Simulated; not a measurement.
# TiO2: further runs on the relaxed cell, part 2 of 3

Aim: for TiO2, repeat the electronic structure at other levels of theory.

DFT PBE, scalar-relativistic, plane waves, PAW. Steps at another level of theory say so in their titles or inputs.

### Step 3. The same geometry with PBE+U

File input.yaml:

```yaml
crystal:
  lattice:
    - [5.1702312486, 0.0, 0.0]
    - [0.0, 9.2578118772, 0.0]
    - [0.0, 0.0, 5.5034809384]
  atoms:
    - { symbol: Ti, position: [0.1379641015, 0.1289698211, 0.9080593748], spin: 1.0 }
    - { symbol: Ti, position: [0.6379641015, 0.3710301789, 0.0919406252], spin: 1.0 }
    - { symbol: Ti, position: [0.8620358985, 0.6289698211, 0.5919406252], spin: 1.0 }
    - { symbol: Ti, position: [0.3620358985, 0.8710301789, 0.4080593748], spin: 1.0 }
    - { symbol: Ti, position: [0.8620358985, 0.8710301789, 0.0919406252], spin: 1.0 }
    - { symbol: Ti, position: [0.3620358985, 0.6289698211, 0.9080593748], spin: 1.0 }
    - { symbol: Ti, position: [0.1379641015, 0.3710301789, 0.4080593748], spin: 1.0 }
    - { symbol: Ti, position: [0.6379641015, 0.1289698211, 0.5919406252], spin: 1.0 }
    - { symbol: O, position: [0.4640834125, 0.2297605215, 0.8917918779] }
    - { symbol: O, position: [0.9640834125, 0.2702394785, 0.1082081221] }
    - { symbol: O, position: [0.5359165875, 0.7297605215, 0.6082081221] }
    - { symbol: O, position: [0.0359165875, 0.7702394785, 0.3917918779] }
    - { symbol: O, position: [0.5359165875, 0.7702394785, 0.1082081221] }
    - { symbol: O, position: [0.0359165875, 0.7297605215, 0.8917918779] }
    - { symbol: O, position: [0.4640834125, 0.2702394785, 0.3917918779] }
    - { symbol: O, position: [0.9640834125, 0.2297605215, 0.6082081221] }
    - { symbol: O, position: [0.8169750015, 0.0101820937, 0.8516888727] }
    - { symbol: O, position: [0.3169750015, 0.4898179063, 0.1483111273] }
    - { symbol: O, position: [0.1830249985, 0.5101820937, 0.6483111273] }
    - { symbol: O, position: [0.6830249985, 0.9898179063, 0.3516888727] }
    - { symbol: O, position: [0.1830249985, 0.9898179063, 0.1483111273] }
    - { symbol: O, position: [0.6830249985, 0.5101820937, 0.8516888727] }
    - { symbol: O, position: [0.8169750015, 0.4898179063, 0.3516888727] }
    - { symbol: O, position: [0.3169750015, 0.0101820937, 0.6483111273] }
basis:
  ecutwfc: 420
kpoints:
  mp_grid: { grid: [6, 4, 6] }
  band_path:
    path:
      - [[0.0, 0.0, 0.0], [0.5, 0.0, 0.0], [0.5, 0.5, 0.0], [0.0, 0.5, 0.0], [0.0, 0.0, 0.0], [0.0, 0.0, 0.5], [0.5, 0.0, 0.5], [0.5, 0.5, 0.5], [0.0, 0.5, 0.5], [0.0, 0.0, 0.5]]
      - [[0.5, 0.0, 0.0], [0.5, 0.0, 0.5]]
      - [[0.0, 0.5, 0.0], [0.0, 0.5, 0.5]]
      - [[0.5, 0.5, 0.0], [0.5, 0.5, 0.5]]
    npoints: 10
hamiltonian:
  xc: pbe
  hubbard: { sites: [{ species: Ti, l: d, u_eff: 4.0 }] }
scf:
  occupations: { method: gaussian, width: 0.02 }
  n_extra_bands: 60
output:
  forces: true
  stress: true
  eigenvalues: true
  populations: true
  dos: { projected: true, de: 0.02, nscf_kmesh: { grid: [9, 6, 9] } }
  bader: false
magnetization:
  spin_polarized: true
```

The run is started by

```console
$ dft run input.yaml --threads 4 --pin off --max-ram 10240MiB --backend cpu --events-out ev --progress --plain --runs-dir out
```

Output:

```text
Warning: RAYON_NUM_THREADS=4 ignored (pool sized by the plan → 4); use --threads N
Ti: projections on atomic orbitals take those of the free atom [Ne] 3s2 3p6 3d2 4s2, of charge +0.00 (hamiltonian.pseudopotentials.projection_atoms); the dataset's partial waves leave at most 4.1e-7 of an orbital's norm unspanned inside its sphere
O: projections on atomic orbitals take those of the free atom [He] 2s2 2p4, of charge +0.00 (hamiltonian.pseudopotentials.projection_atoms); the dataset's partial waves leave at most 1.9e-8 of an orbital's norm unspanned inside its sphere
scf.n_extra_bands = 60 over 96 filled bands (N_el = 192.0): the run solves 156 bands
Engine: dft, x86_64-unknown-linux-gnu
Pseudopotentials: kind: paw
Pseudopotential: Ti, paw, valence charge 12, recommended cutoff 420 eV (normal), Ti.paw
Pseudopotential: O, paw, valence charge 6, recommended cutoff 420 eV (normal), O.paw
Functional definition: PBE
  parameter kappa = 0.804
  parameter beta = 0.06672455060314922
  exchange = pbe_x(kappa = kappa, mu = beta*pi^2/3)
  correlation = pbe_c(beta = beta)
Crystal: 24 atoms, lattice volume = 263.424 Å³
Basis set: ecut = 420 eV, 5145 PW (Γ), exchange–correlation on 72×128×80 points (8 copies of the dense FFT grid, shifted against one another)
Bands: 156, of which v1, the nominal top of the filled ones, is band 96 counted from 1 (95 counted from 0)
Symmetry: 8 space group operations
Space group: Pbca (ITA 61), of the structure as read, at distance tolerance 6.4e-5 Å
Magnetic group: BNS 61.433 (UNI 531), of the structure as read, at distance tolerance 6.4e-5 Å
k-points: 48 of 144
Non-local potential: Ti, projectors of the file, l = 0: 3, l = 1: 2, l = 2: 3, l = 3: 1
Non-local potential: O, projectors of the file, l = 0: 2, l = 1: 2, l = 2: 1
PAW form: soft (Blöchl's): semilocal exchange-correlation on the pseudo side does not see the compensation charge
PAW one-centre angular grid: Ti, 590 points (default); XC on 64 Gauss nodes
PAW one-centre angular grid: O, 110 points (default); XC on 64 Gauss nodes
Initial density: superposition of atomic densities (chi_scale 0.1, normalization cell, long waves kept (reshape's long-wave potential 0.01 eV rms))
Starting moments: Σ|m| = 8 μB on 8 of 24 sites
Initial wavefunctions: pseudopotential atomic-orbital guess
Functional: x = pbe(κ = 0.804, μ = 0.2195149727645171), c = pbe(β = 0.06672455060314922)
SCF iter   1: F=—  HF=-29083.181094 eV  |F-HF|=—  |Δ(HF+E_count)|=         —  Δρ=6.57e-2 (↑6.57e-2 ↓5.71e-2)  dr2=2.20e1  dr2_m=4.31e0  M=0.000 μB ∫|m|=2.928 μB  β_m=0.30  ethr=3.10e-3  ⟨swp⟩=5.2  Hψ=55868  notcnv=0  defer=1133
preconditioner: auto → Resta (q_TF=auto, 2.588 Å⁻¹)  ε∞=4.3  [insulator: Δε(μ)=2.871 eV  Ē_g=14.145 eV  σ=0.020 eV  W_gap=1.00  n_scr=70 (ndim 8)  ℏωp=25.9 eV  f_vac=0.000  D(μ)=0.00/eV (n_scr^D=0)  ε∞_Penn≈4.3]
spin=Collinear: Resta preconditioning applied to the charge; magnetization (m = ρ↑ − ρ↓) channel mixes plain (no charge-response kernel on spin).
SCF iter   2: F=—  HF=-29081.188321 eV  |F-HF|=—  |Δ(HF+E_count)|=    1.99e0  Δρ=3.77e-2 (↑3.36e-2 ↓3.77e-2)  dr2=3.58e0  dr2_m=2.06e0  M=0.000 μB ∫|m|=3.038 μB  β_m=0.30  ethr=3.10e-3  ⟨swp⟩=3.0  Hψ=24146  notcnv=0  defer=4900
SCF iter   3: F=—  HF=-29081.798763 eV  |F-HF|=—  |Δ(HF+E_count)|=   6.10e-1  Δρ=2.81e-2 (↑2.36e-2 ↓2.81e-2)  dr2=1.51e0  dr2_m=1.12e0  M=0.000 μB ∫|m|=2.619 μB  β_m=0.30  ethr=1.87e-3  ⟨swp⟩=1.5  Hψ=12754  notcnv=0  defer=4900
SCF iter   4: F=—  HF=-29082.306344 eV  |F-HF|=—  |Δ(HF+E_count)|=   5.08e-1  Δρ=1.93e-2 (↑1.93e-2 ↓1.44e-2)  dr2=1.10e-1  dr2_m=6.65e-1  M=0.000 μB ∫|m|=2.073 μB  β_m=0.30  ethr=7.85e-4  ⟨swp⟩=2.1  Hψ=16091  notcnv=0  defer=4900
SCF iter   5: F=—  HF=-29082.550463 eV  |F-HF|=—  |Δ(HF+E_count)|=   2.44e-1  Δρ=1.32e-2 (↑1.32e-2 ↓1.23e-2)  dr2=3.17e-2  dr2_m=3.79e-1  M=0.000 μB ∫|m|=1.766 μB  β_m=0.30  ethr=5.74e-5  ⟨swp⟩=2.7  Hψ=16196  notcnv=0  defer=4902
SCF iter   6: F=—  HF=-29082.717926 eV  |F-HF|=—  |Δ(HF+E_count)|=   1.67e-1  Δρ=9.76e-3 (↑9.72e-3 ↓9.76e-3)  dr2=4.77e-3  dr2_m=2.27e-1  M=0.000 μB ∫|m|=1.477 μB  β_m=0.30  ethr=1.65e-5  ⟨swp⟩=2.5  Hψ=18409  notcnv=0  defer=4902
SCF iter   7: F=—  HF=-29082.809264 eV  |F-HF|=—  |Δ(HF+E_count)|=   9.13e-2  Δρ=7.84e-3 (↑7.33e-3 ↓7.84e-3)  dr2=1.79e-3  dr2_m=1.39e-1  M=0.000 μB ∫|m|=1.238 μB  β_m=0.30  ethr=2.48e-6  ⟨swp⟩=2.1  Hψ=16452  notcnv=0  defer=4898
Mixer restart at iter 7: flushing history
spin-set hold released at iteration 7 (site moments contracting): the magnetisation degrees of freedom join the quasi-Newton model from the next iteration; the mixer history was flushed
SCF iter   8: F=—  HF=-29082.862455 eV  |F-HF|=—  |Δ(HF+E_count)|=   5.32e-2  Δρ=6.11e-3 (↑5.95e-3 ↓6.11e-3)  dr2=6.79e-4  dr2_m=8.76e-2  M=0.000 μB ∫|m|=1.035 μB  β_m=0.60  ethr=9.34e-7  ⟨swp⟩=2.0  Hψ=17905  notcnv=0  defer=4898
SCF iter   9: F=—  HF=-29082.953059 eV  |F-HF|=—  |Δ(HF+E_count)|=   9.06e-2  Δρ=2.02e-3 (↑9.17e-4 ↓2.02e-3)  dr2=3.37e-3  dr2_m=5.12e-3  M=0.000 μB ∫|m|=0.282 μB  β_m=0.77  ethr=3.53e-7  ⟨swp⟩=3.3  Hψ=26622  notcnv=0  defer=4902
SCF iter  10: F=—  HF=-29082.957900 eV  |F-HF|=—  |Δ(HF+E_count)|=   4.84e-3  Δρ=1.42e-3 (↑1.42e-3 ↓4.57e-4)  dr2=7.68e-3  dr2_m=8.10e-4  M=0.000 μB ∫|m|=0.098 μB  β_m=0.70  ethr=3.53e-7  ⟨swp⟩=2.5  Hψ=25233  notcnv=0  defer=4937
SCF iter  11: F=—  HF=-29082.957100 eV  |F-HF|=—  |Δ(HF+E_count)|=   8.01e-4  Δρ=1.44e-4 (↑9.26e-5 ↓1.44e-4)  dr2=1.54e-5  dr2_m=2.81e-5  M=0.000 μB ∫|m|=0.020 μB  β_m=0.84  ethr=3.53e-7  ⟨swp⟩=2.5  Hψ=21118  notcnv=0  defer=4958
SCF iter  12: F=—  HF=-29082.957133 eV  |F-HF|=—  |Δ(HF+E_count)|=   3.27e-5  Δρ=5.23e-5 (↑5.23e-5 ↓4.59e-5)  dr2=1.97e-5  dr2_m=5.30e-7  M=0.000 μB ∫|m|=0.002 μB  β_m=0.75  ethr=8.02e-9  ⟨swp⟩=2.2  Hψ=18369  notcnv=0  defer=4962
SCF iter  13: F=—  HF=-29082.957130 eV  |F-HF|=—  |Δ(HF+E_count)|=   2.92e-6  Δρ=2.29e-5 (↑1.64e-5 ↓2.29e-5)  dr2=2.48e-6  dr2_m=1.87e-7  M=0.000 μB ∫|m|=0.001 μB  β_m=0.76  ethr=8.02e-9  ⟨swp⟩=2.0  Hψ=16190  notcnv=0  defer=4962
SCF iter  14: F=—  HF=-29082.957130 eV  |F-HF|=—  |Δ(HF+E_count)|=   3.71e-8  Δρ=6.29e-6 (↑3.35e-6 ↓6.29e-6)  dr2=1.42e-7  dr2_m=1.58e-8  M=0.000 μB ∫|m|=0.000 μB  β_m=0.81  ethr=1.29e-9  ⟨swp⟩=2.0  Hψ=14804  notcnv=0  defer=4962
iter 15 did not close the SCF: its close was put off for a magnetic moment that had not settled (scf_convergence_deferred on its scf_iter line)
SCF iter  15: F=-29082.957130 eV  HF=-29082.957130 eV  |F-HF|=4.73e-11  |Δ(HF+E_count)|=   8.64e-9  Δρ=1.01e-6 (↑5.97e-7 ↓1.01e-6)  dr2=2.95e-9  dr2_m=8.31e-10  M=0.000 μB ∫|m|=0.000 μB  β_m=0.91  ethr=5.21e-11  ⟨swp⟩=10.3  Hψ=72031  notcnv=0
SCF iter  16: F=-29082.957130 eV  HF=-29082.957130 eV  |F-HF|=1.46e-11  |Δ(HF+E_count)|=   2.00e-9  Δρ=1.21e-7 (↑1.03e-7 ↓1.21e-7)  dr2=5.94e-11  dr2_m=1.77e-11  M=0.000 μB ∫|m|=0.000 μB  ethr=1.54e-12  ⟨swp⟩=1.0  Hψ=30816  notcnv=0
SCF 1 converged in 16 iterations: F = -29082.957130 eV  dr2 = 5.94e-11
WARN: the starting moments were not kept: the SCF closed with an absolute magnetisation of 1.0e-5 μB, where they sum to 8 μB in size (8 sites). That is at most 0.1 of that sum. Measured as dr2_m measures the in/out step, that magnetisation stands 5.9e-12 eV from none, at or under the dr2_threshold of 1.0e-7 eV: it is no larger than a step whose dr2_m would equal this threshold. The system may hold no moment; this SCF shows only that its start led to no more than that. To try another start: raise the starting moments (crystal.atoms[].spin, magnetization.per_species, magnetization.initial_magnetization, or on a non-collinear deck that types none of these the spinor_matrix: blocks that start its atoms; where the total moment is fixed, keep their sum and leave initial_magnetization as it is; typed ones take the place of any that the run laid by itself, positive ones on a crystal's lanthanoids without a Hubbard term where scf.initial_density.shell_occupations: [] is typed) or, if the notice of its spin-set hold's release reads "site moments contracting" or "site moments show no strong build", lengthen the hold (scf.mixing.spin_hold: { on: { confirm: 4 } }). Each may lead to a state that holds a moment. A second SCF, from the converged charge density, with the starting moments and any scf.initial_density.shell_occupations laid on it anew, would have followed, and was not run: the deck does not ask for one (magnetization.retry_lost_moments is false, the default). To let it run, set magnetization.retry_lost_moments: true and run the deck again, where that key's refused combinations let it; where memory then withholds it, that run's warning says so.
NSCF: frozen V_eff on 124 k-points
NSCF: frozen V_eff on 100 k-points
SCF converged after 16 iterations
Magnetization: 0.0000 μB (96.0000 up, 96.0000 down)
Absolute magnetization: 0.0000 μB (∫|ρ↑−ρ↓|, with the PAW one-centre terms)
Spin contamination: 0.0000 ħ² per cell (⟨S²⟩ above its minimum at these occupations)
Per-site moments (μB) at R_I (Å): [(1.6854956049275231e-7, 0.767528695069505), (1.685495605673034e-7, 0.767528695069505), (1.6854956055605262e-7, 0.7675286950695052), (1.6854956062941137e-7, 0.7675286950695047), (1.685495605727833e-7, 0.7675286950695047), (1.6854956057256992e-7, 0.7675286950695053), (1.6854956054544827e-7, 0.767528695069505), (1.6854956055481585e-7, 0.7675286950695048), (1.2374718079766932e-7, 0.7957795238746556), (1.2374718077257332e-7, 0.7957795238746556), (1.2374718076013175e-7, 0.7957795238746554), (1.2374718073801297e-7, 0.7957795238746557), (1.2374718072163747e-7, 0.7957795238746556), (1.2374718086741782e-7, 0.7957795238746557), (1.2374718081192205e-7, 0.7957795238746556), (1.2374718087234327e-7, 0.7957795238746554), (-4.253973850104346e-7, 0.7675286950695047), (-4.253973850327213e-7, 0.7675286950695053), (-4.2539738497967383e-7, 0.767528695069505), (-4.253973850495849e-7, 0.7675286950695048), (-4.253973849885675e-7, 0.767528695069505), (-4.253973850792842e-7, 0.767528695069505), (-4.2539738491829645e-7, 0.7675286950695052), (-4.2539738513179147e-7, 0.7675286950695047)]
Free energy (F): -29082.957130 eV
Harris-Foulkes:  -29082.957130 eV  (|F-HF|=1.46e-11)
Internal energy: -29082.957130 eV  (E = F + TS)
E sigma→0 (E₀):  -29082.957130 eV
Fermi energy:    9.672862 eV
--- Per-component energies (eV) ---
  E_band       = -1718.661156
  E_kinetic    = 4981.018306
  E_local      = -13122.255035  (includes V_loc(G=0)·N_el)
  E_nonlocal   = 775.574230
  E_hartree    = 5009.448747
  E_xc         = -1971.484925
  E_vxc        = -2496.471576  (∫ρ·V_xc dr)
  E_hubbard    = 25.796353  (on-site DFT+U / exact-exchange correction)
  E_vhub       = 18.033957  (the Hubbard potential's part of the band-sum identity)
  E_paw        = -10882.045242  (= ΣΔE_a)
  E_vpaw       = -1893.499577  (= ΣTr[D̂ρ^β])
  E_aug_tail   = 0.040513  (compensation charges beyond the density's cutoff)
  E_ewald      = -13899.050077
  E_smearing   = -0.000000  (= −TS)
  E_closure    = -0.000000  (closes the sum)
  Σ components = -29082.957130   (vs F -29082.957130, Δ=0.00e0)
--- Forces (eV/Å), atoms counted from 1 ---
  atom   1  Ti    -0.07698901     0.02681596    -0.26232431
  atom   2  Ti    -0.07698901    -0.02681596     0.26232431
  atom   3  Ti     0.07698901     0.02681596     0.26232431
  atom   4  Ti     0.07698901    -0.02681596    -0.26232431
  atom   5  Ti     0.07698901    -0.02681596     0.26232431
  atom   6  Ti     0.07698901     0.02681596    -0.26232431
  atom   7  Ti    -0.07698901    -0.02681596    -0.26232431
  atom   8  Ti    -0.07698901     0.02681596     0.26232431
  atom   9  O      0.08037070    -0.02905438    -0.18471690
  atom  10  O      0.08037070     0.02905438     0.18471690
  atom  11  O     -0.08037070    -0.02905438     0.18471690
  atom  12  O     -0.08037070     0.02905438    -0.18471690
  atom  13  O     -0.08037070     0.02905438     0.18471690
  atom  14  O     -0.08037070    -0.02905438    -0.18471690
  atom  15  O      0.08037070     0.02905438    -0.18471690
  atom  16  O      0.08037070    -0.02905438     0.18471690
  atom  17  O      0.04552518     0.16853662    -0.14961619
  atom  18  O      0.04552518    -0.16853662     0.14961619
  atom  19  O     -0.04552518     0.16853662     0.14961619
  atom  20  O     -0.04552518    -0.16853662    -0.14961619
  atom  21  O     -0.04552518    -0.16853662     0.14961619
  atom  22  O     -0.04552518     0.16853662    -0.14961619
  atom  23  O      0.04552518    -0.16853662    -0.14961619
  atom  24  O      0.04552518     0.16853662     0.14961619
  max |Σ_I F_I| component: 6.94e-18 eV/Å
--- Stress (GPa, compression-positive) ---
        3.531770       0.000000       0.000000
        0.000000       3.513853       0.000000
        0.000000       0.000000       2.819476
  P = ⅓ Tr σ = 3.2884 GPa (32.884 kbar)
--- Band table (eV; the first three rows and the last of 96) ---
  k-point 0 ↑: bands = ["-49.2547", "-49.2458", "-49.2317", "-49.2274", "-49.2270", "-49.2240", "-49.2103", "-49.2088", "-25.6199", "-25.5920", "-25.5859", "-25.5796", "-25.5694", "-25.5200", "-25.5169", "-25.4842", "-25.4603", "-25.4479", "-25.4453", "-25.4406", "-25.4322", "-25.4195", "-25.4094", "-25.3927", "-25.3838", "-25.3773", "-25.3730", "-25.3448", "-25.3350", "-25.3344", "-25.3316", "-25.3292", "-9.5103", "-8.8276", "-8.7928", "-8.3242", "-8.1725", "-8.1483", "-8.1088", "-8.0866", "-8.0825", "-8.0397", "-7.9725", "-7.9385", "-7.8861", "-7.8542", "-7.8313", "-7.7644", "3.4930", "3.5280", "3.8121", "3.9752", "4.0294", "4.0578", "4.1872", "4.2559", "4.2672", "4.3697", "4.4076", "4.4600", "4.4725", "4.5438", "4.5969", "4.7528", "4.8989", "4.9127", "4.9353", "5.0679", "5.2384", "5.4169", "5.6007", "5.7189", "5.7716", "5.8213", "6.0843", "6.1927", "6.1995", "6.2632", "6.2785", "6.5377", "6.6274", "6.7827", "6.8711", "6.9922", "7.1209", "7.3130", "7.5149", "7.5324", "7.5906", "7.6216", "7.6267", "7.6761", "7.7822", "8.0905", "8.0973", "8.2675", "11.0782", "11.4265", "11.5119", "11.5802", "11.5823", "11.6116", "11.6738", "11.7000", "11.8290", "11.8812", "11.9458", "11.9837", "12.1007", "12.1854", "12.1926", "12.1977", "12.2572", "12.4105", "12.4636", "12.4901", "12.5455", "12.5623", "12.9206", "12.9913", "13.1512", "13.2648", "13.3033", "13.6973", "13.7521", "13.9871", "14.1399", "14.2811", "14.3996", "14.5486", "14.6304", "14.9513", "15.1612", "15.2021", "15.3016", "15.3720", "15.8142", "17.8441", "18.3629", "20.0297", "20.3434", "20.3483", "20.4243", "20.7749", "20.9974", "21.5307", "21.5404", "21.7236", "21.8424", "22.3640", "22.3766", "22.7931", "23.2275", "23.4498", "23.6427", "23.7214"]
[... 3 lines left out ...]
Occupation matrices written to <dir>
--- Löwdin populations: 24 sites ---
  site symbol       q [e]    m [muB]
     0     Ti     10.4908     0.0000
     1     Ti     10.4908     0.0000
     2     Ti     10.4908     0.0000
     3     Ti     10.4908     0.0000
     4     Ti     10.4908     0.0000
     5     Ti     10.4908     0.0000
     6     Ti     10.4908     0.0000
     7     Ti     10.4908     0.0000
     8      O      6.7319     0.0000
     9      O      6.7319     0.0000
    10      O      6.7319     0.0000
    11      O      6.7319     0.0000
    12      O      6.7319     0.0000
    13      O      6.7319     0.0000
    14      O      6.7319     0.0000
    15      O      6.7319     0.0000
    16      O      6.6846    -0.0000
    17      O      6.6846    -0.0000
    18      O      6.6846    -0.0000
    19      O      6.6846    -0.0000
    20      O      6.6846    -0.0000
    21      O      6.6846    -0.0000
    22      O      6.6846    -0.0000
    23      O      6.6846    -0.0000
  spilling = 0.003862 (of n_electrons = 192.000000)
```

Run time: 10 min. Hardware: 4 threads of Intel Xeon at 2.50GHz (Skylake/Cascade Lake), shared host; peak memory 6.4 GiB.

Site by site:

| atom | Löwdin electrons |
| --- | --- |
| Ti1 | 10.49 |
| Ti2 | 10.49 |
| Ti3 | 10.49 |
| Ti4 | 10.49 |
| Ti5 | 10.49 |
| Ti6 | 10.49 |
| Ti7 | 10.49 |
| Ti8 | 10.49 |
| O9 | 6.73 |
| O10 | 6.73 |
| O11 | 6.73 |
| O12 | 6.73 |
| O13 | 6.73 |
| O14 | 6.73 |
| O15 | 6.73 |
| O16 | 6.73 |
| O17 | 6.68 |
| O18 | 6.68 |
| O19 | 6.68 |
| O20 | 6.68 |
| O21 | 6.68 |
| O22 | 6.68 |
| O23 | 6.68 |
| O24 | 6.68 |

The Löwdin counts miss 0.74 of the 192 electrons, which the atomic orbitals do not span, so they are no charges.

From bands.tsv, the levels nearest the gap at the path's corners, in eV from the valence-band top:

```
point  band 95 up  band 95 dn  band 96 up  band 96 dn  band 97 up  band 97 dn  band 98 up  band 98 dn
    Γ       -0.17       -0.17        0.00        0.00        2.81        2.81        3.16        3.16
    X       -0.17       -0.17       -0.17       -0.17        3.08        3.08        3.08        3.08
    S       -0.27       -0.27       -0.27       -0.27        3.15        3.15        3.15        3.15
    Y       -0.15       -0.15       -0.15       -0.15        2.93        2.93        2.93        2.93
    Γ       -0.17       -0.17        0.00        0.00        2.81        2.81        3.16        3.16
    Z       -0.52       -0.52       -0.52       -0.52        3.23        3.23        3.23        3.23
    U       -0.64       -0.64       -0.64       -0.64        3.27        3.27        3.27        3.27
    R       -0.52       -0.52       -0.52       -0.52        3.30        3.30        3.30        3.30
    T       -0.48       -0.48       -0.48       -0.48        3.29        3.29        3.29        3.29
    Z       -0.52       -0.52       -0.52       -0.52        3.23        3.23        3.23        3.23
    X       -0.17       -0.17       -0.17       -0.17        3.08        3.08        3.08        3.08
    U       -0.64       -0.64       -0.64       -0.64        3.27        3.27        3.27        3.27
    Y       -0.15       -0.15       -0.15       -0.15        2.93        2.93        2.93        2.93
    T       -0.48       -0.48       -0.48       -0.48        3.29        3.29        3.29        3.29
    S       -0.27       -0.27       -0.27       -0.27        3.15        3.15        3.15        3.15
    R       -0.52       -0.52       -0.52       -0.52        3.30        3.30        3.30        3.30
```

Highest filled and lowest empty level along the path:

```
distance (1/Å)  highest filled (eV)  lowest empty (eV)
          0.00                 0.00               2.81
          0.24                -0.10               2.85
          0.49                -0.11               2.99
          0.68                -0.17               3.08
          0.81                -0.20               3.10
          0.95                -0.27               3.15
          1.19                -0.21               3.04
          1.43                -0.16               2.94
          1.62                -0.15               2.87
          1.76                -0.05               2.82
          1.89                 0.00               2.81
          2.12                -0.13               3.03
          2.35                -0.41               3.19
          2.59                -0.53               3.20
          2.83                -0.52               3.17
          3.07                -0.64               3.27
          3.21                -0.58               3.28
          3.34                -0.53               3.30
          3.53                -0.53               3.28
          3.78                -0.54               3.25
          4.02                -0.48               3.29
          4.16                -0.47               3.26
          4.29                -0.51               3.23
          4.42                -0.18               3.09
          4.64                -0.31               3.19
          4.87                -0.57               3.25
          5.04                -0.17               2.97
          5.27                -0.32               3.20
          5.50                -0.48               3.29
          5.67                -0.33               3.19
          5.90                -0.48               3.25
```

Counts of states by energy window (eV from the valence-band top), total and by projection:

```csv
from,to,total,Ti 3d,O 2p
-4,-3,22.51,5.09,16.69
-3,-2,18.52,2.95,14.81
-2,-1,21.13,2.12,18.42
-1,0,17.61,1.06,16.30
0,1,0.01,0.00,0.01
1,2,0.00,0.00,0.00
2,3,0.40,0.37,0.03
3,4,29.24,25.92,2.52
4,5,20.39,15.63,3.58
5,6,13.64,9.39,2.74
6,7,14.40,9.05,4.48
7,8,2.09,1.19,0.69
```

Below -4 eV lie 112 or so more states.

(Continued in part 3 of 3.)
